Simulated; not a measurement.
# CH₈NPSSi: inputs that go wrong

3 inputs were typed for CH₈NPSSi. Each is run as it stands; the log then has to tell whether the result can be used.

Computed with an electronic-structure code, Gaussian basis. Level: the settings change from run to run.

## 1. The geometry

The geometry comes from an earlier relaxation with PBE0-D4 in a triple-zeta def2 set; it is a stationary point, not always the lowest conformer.

13 atoms, charge 0, spin multiplicity 1.

Atoms are counted from 1 here; the program's logs count them from 0.

Bond lengths: C1–N2 1.449 Å, C1–H6 1.097 Å, C1–H7 1.093 Å, C1–H8 1.093 Å, N2–Si3 1.710 Å, N2–H9 1.009 Å, Si3–P4 2.248 Å, Si3–S5 2.155 Å, Si3–H10 1.483 Å, P4–H11 1.418 Å, P4–H12 1.420 Å, S5–H13 1.344 Å. Angles: N2–C1–H6 113.2°, N2–C1–H7 109.6°, N2–C1–H8 110.8°, H6–C1–H7 107.5°, H6–C1–H8 108.3°, H7–C1–H8 107.1°, C1–N2–Si3 124.2°, C1–N2–H9 113.2°, Si3–N2–H9 116.2°, N2–Si3–P4 107.2°, N2–Si3–S5 117.7°, N2–Si3–H10 106.4°, P4–Si3–S5 105.9°, P4–Si3–H10 116.9°, S5–Si3–H10 103.2°, Si3–P4–H11 93.3°, Si3–P4–H12 94.5°, H11–P4–H12 94.6° and more.

As a file:

```xyz
13
CH8NPSSi
C    -1.2715    1.0111    0.9448
N    -0.9675    0.5935   -0.4087
Si    0.4841   -0.1818   -0.8721
P     0.7081   -2.0058    0.4224
S     2.3214    0.9234   -0.6589
H    -0.8788    2.0059    1.1885
H    -0.8365    0.3025    1.6539
H    -2.3511    1.0169    1.1170
H    -1.4108    1.1667   -1.1107
H     0.3906   -0.4054   -2.3355
H     1.7715   -2.5293   -0.3560
H    -0.3003   -2.7456   -0.2501
H     2.3613    0.8133    0.6802
```

## 2. Try 1

in.yaml reads:

```yaml
crystal:
  periodic: [false, false, false]
  atoms:
    - {symbol: C, position_ang: [-2.797294, 2.224373, 2.078616]}
    - {symbol: N, position_ang: [-2.128570, 1.305662, -0.899097]}
    - {symbol: Si, position_ang: [1.064954, -0.399994, -1.918729]}
    - {symbol: P, position_ang: [1.557777, -4.412782, 0.929263]}
    - {symbol: S, position_ang: [5.107059, 2.031523, -1.449511]}
    - {symbol: H, position_ang: [-1.933374, 4.412935, 2.614618]}
    - {symbol: H, position_ang: [-1.840332, 0.665477, 3.638651]}
    - {symbol: H, position_ang: [-5.172501, 2.237108, 2.457314]}
    - {symbol: H, position_ang: [-3.103809, 2.566703, -2.443509]}
    - {symbol: H, position_ang: [0.859337, -0.891795, -5.138121]}
    - {symbol: H, position_ang: [3.897330, -5.564366, -0.783097]}
    - {symbol: H, position_ang: [-0.660674, -6.040348, -0.550216]}
    - {symbol: H, position_ang: [5.194759, 1.789163, 1.496381]}
basis:
  gaussian: {orbitals: aug-pcseg-2, nuclear_model: gaussian}
hamiltonian: {xc: {name: PBE-QIDH}}
accuracy: high
output: {forces: true}
```

Command:

```console
dft run in.yaml --threads 4 --pin off --events-out ev --progress --plain --max-ram 10444MiB
```

Log:

```text
Functional definition: PBE-QIDH
  name "PBE-QIDH"
  cite "Brémond, Sancho-García, Pérez-Jiménez & Adamo, J. Chem. Phys. 141, 031101 (2014) doi:10.1063/1.4890314"
  cite "Perdew, Burke & Ernzerhof, Phys. Rev. Lett. 77, 3865 (1996) doi:10.1103/PhysRevLett.77.3865"
  parameter a = 3^(-1/3)
  parameter c = 1/3
  exchange = (1 - a)*pbe_x + a*exact_x
  correlation = (1 - c)*pbe_c + c*(mp2_os + mp2_ss)
6868 factors; integrals over basis functions are off by at most 7.9e-8 eV
mean field evaluation 1: about -30532.5305 eV, gradient 8.9e1 eV
mean field evaluation 2: about -30532.5692 eV, gradient 8.9e1 eV
mean field evaluation 4: about -30417.0201 eV, gradient 1.2e2 eV
mean field evaluation 8: about -30537.7533 eV, gradient 6.8e1 eV
mean field evaluation 16: about -30571.7256 eV, gradient 7.1e-1 eV
mean field evaluation 32: about -30572.0844 eV, gradient 5.2e-2 eV
Error: SIGTERM received: run cancelled behind 40 evaluations of the mean field
```

It took 91 s on 4 threads of Arm Neoverse V2, shared host.

**Diagnosis.** Time ran out. The geometry is stretched to more than twice its size. The shortest distance is 2.22 Å (N2–H9), against 1.01 Å in the relaxed molecule. Fix: use the relaxed coordinates.

## 3. Try 2

in.yaml reads:

```yaml
crystal:
  periodic: [false, false, false]
  atoms:
    - {symbol: C, position_ang: [-1.220637, 0.970635, 0.907033]}
    - {symbol: N, position_ang: [-0.928831, 0.569743, -0.392333]}
    - {symbol: Si, position_ang: [0.464707, -0.174543, -0.837264]}
    - {symbol: P, position_ang: [0.679757, -1.925578, 0.405496]}
    - {symbol: S, position_ang: [2.228535, 0.886483, -0.632514]}
    - {symbol: H, position_ang: [-0.843654, 1.925645, 1.140924]}
    - {symbol: H, position_ang: [-0.803054, 0.290390, 1.587775]}
    - {symbol: H, position_ang: [-2.257091, 0.976193, 1.072282]}
    - {symbol: H, position_ang: [-1.354389, 1.120016, -1.066259]}
    - {symbol: H, position_ang: [0.374983, -0.389147, -2.242089]}
    - {symbol: H, position_ang: [1.700653, -2.428087, -0.341715]}
    - {symbol: H, position_ang: [-0.288294, -2.635788, -0.240094]}
    - {symbol: H, position_ang: [2.266804, 0.780726, 0.652966]}
basis:
  gaussian: {orbitals: 6-31G, point_charges: [{charge: -1.00, position_ang: [6.526, -0.458, -0.374]}]}
magnetization: {spin_polarized: true, initial_magnetization: 2}
hamiltonian: {xc: {name: B2PLYP}, dispersion: d4}
accuracy: high
```

Launched as before.

Log:

```text
Error: invalid value for `hamiltonian.dispersion`: no damping is tabulated for this functional; type it, or the functional that lends it
```

It took 0.05 s on 4 threads of Arm Neoverse V2, shared host.

**Diagnosis.** Refused before any calculation. The dispersion term doesn't go with the functional. It also asks for charge 0 and multiplicity 3, another species or state than the molecule above. Its coordinates are also moved off the relaxed structure (shortest distance 0.97 Å, against 1.01 Å), and have to be restored too. Fix: leave the dispersion key out, or pick one that has parameters for this functional, and remove the point charge, and set charge and spin to those of the species named.

## 4. Try 3

in.yaml reads:

```yaml
crystal:
  periodic: [false, false, false]
  atoms:
    - {symbol: C, position_ang: [-0.762898, 0.606647, 0.661378]}
    - {symbol: N, position_ang: [-0.580519, 0.356090, -0.245208]}
    - {symbol: Si, position_ang: [0.338849, -0.109089, -0.610505]}
    - {symbol: P, position_ang: [0.495656, -1.203486, 0.295674]}
    - {symbol: S, position_ang: [1.392834, 0.646394, -0.395321]}
    - {symbol: H, position_ang: [-0.615164, 1.404116, 0.831924]}
    - {symbol: H, position_ang: [-0.585560, 0.211743, 0.992359]}
    - {symbol: H, position_ang: [-1.410682, 0.711807, 0.781873]}
    - {symbol: H, position_ang: [-0.846493, 0.700010, -0.666412]}
    - {symbol: H, position_ang: [0.234365, -0.243217, -1.401306]}
    - {symbol: H, position_ang: [1.240059, -1.770480, -0.249167]}
    - {symbol: H, position_ang: [-0.180184, -1.921929, -0.150059]}
    - {symbol: H, position_ang: [1.416752, 0.487954, 0.408104]}
basis:
  gaussian: {orbitals: def2-SVPD}
hamiltonian: {xc: {name: rPW86-PBE}, dispersion: d3bj}
```

Same command.

Log:

```text
Functional definition: rPW86-PBE
  name "rPW86-PBE"
  cite "Murray, Lee & Langreth, J. Chem. Theory Comput. 5, 2754 (2009) doi:10.1021/ct900365q"
  cite "Perdew, Burke & Ernzerhof, Phys. Rev. Lett. 77, 3865 (1996) doi:10.1103/PhysRevLett.77.3865"
  parent pbe
  exchange = rpw86_x
  correlation = pbe_c
1587 factors; their error is unknown
mean field evaluation 1: about -30486.1472 eV, gradient 1.6e2 eV
mean field evaluation 2: about -30007.9805 eV, gradient 4.1e2 eV
mean field evaluation 4: about -30531.9223 eV, gradient 3.8e1 eV
mean field evaluation 8: about -30535.7044 eV, gradient 5.0e-1 eV
mean field evaluation 16: about -30535.6590 eV, gradient 1.0e-2 eV
mean field -30535.65901783 eV, -1122.1647710921 hartree, gradient 4.9e-5 eV, S^2 0.000000; 0 other end points of the search recorded, 0 dependent functions left out
reference -30535.65914855 eV, -1122.1647758960 hartree; 33, 33 occupied and 146, 146 virtual orbitals, 1587 factors
Total energy: -30536.18624108 eV, -1122.1841461892 hartree
```

Wall time 7 s (4 threads of Arm Neoverse V2, shared host).

What is wrong: It ended without an error, which proves nothing about the input. The geometry is squeezed well below its size. The shortest distance is 0.54 Å (C1–H7), against 1.01 Å in the relaxed molecule. Its energy is no property of the relaxed molecule. To mend it, use the relaxed coordinates.

## 5. Summary

```tsv
try	level	ended	cause	time
1	PBE-QIDH/aug-pcseg-2	timeout	the geometry is stretched to more than twice its size	91 s
2	B2PLYP/6-31G	refused	the dispersion term doesn't go with the functional	0.05 s
3	rPW86-PBE/def2-SVPD	converged	the geometry is squeezed well below its size	7 s
```

**Reading.** 1 timeout, 1 refused, 1 converged. A refusal costs next to no computing time. The dangerous case is the input that converges on a wrong geometry, charge, spin, basis or grid: often only a look at the input shows it.
